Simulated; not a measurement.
Crystal: ZrZn.

```xyz
2
Lattice="3.3233 0.0000 0.0000 0.0000 3.3233 0.0000 0.0000 0.0000 3.3233" Properties=species:S:1:pos:R:3 pbc="T T T"
Zr    1.5947    1.6564    1.6801
Zn   -0.0169   -0.0083    0.0099
```

The cell comes from a database or a generator and needn't be the stable form of this composition.

The cell isn't the ideal one: atoms moved at random, drawn with an rms of 0.05 Å.

```yaml
Program: an electronic-structure code
Task: relaxation of the atoms
Functional: RPBE
Potentials_or_basis: built-in PAW
Cutoff: "420 eV (not typed: the program's choice for these potentials)"
k_mesh: 6 × 6 × 6
Occupations: methfessel-paxton, width 0.01 eV
Spin: spin-orbit coupling, no magnetisation
```

At the start: volume 18.35 Å³/atom.

**Question.** Where does the relaxation end?

**Answer.** Over 4 steps the energy falls by 2.9 meV/atom; space group Pm-3m (No. 221, to 0.05 Å).

The path:
```
step  energy change (eV)  largest force (eV/Å)
   1              0.0000                0.2321
   2             -0.0038                0.1369
   3             -0.0059                0.0005
   4             -0.0059                0.0005
```

Final structure:
```
CELL_PARAMETERS angstrom
3.32330 0.00000 0.00000
0.00000 3.32330 0.00000
0.00000 0.00000 3.32330
ATOMIC_POSITIONS crystal
Zr 0.48741 0.49796 0.50426
Zn 0.98737 0.99796 0.00425
```

Caveat: the PAW data sets come from PBE, with cores solved anew for the run's functional, which leaves a small shift of forces and pressure; the thresholds are loose for stress.

Cost: the RPBE relaxation with spin-orbit coupling behind this (2 atoms in its input) took 37 s (wall time) on one thread of Intel Xeon Platinum 8581C (Emerald Rapids), with a peak memory of 0.69 GiB. The command was `dft run input.yaml --threads 1 --pin off --max-ram 2560MiB --backend cpu --events-out ev --progress --plain --runs-dir out`. The host was shared, so the time is rough. The program was a development build.
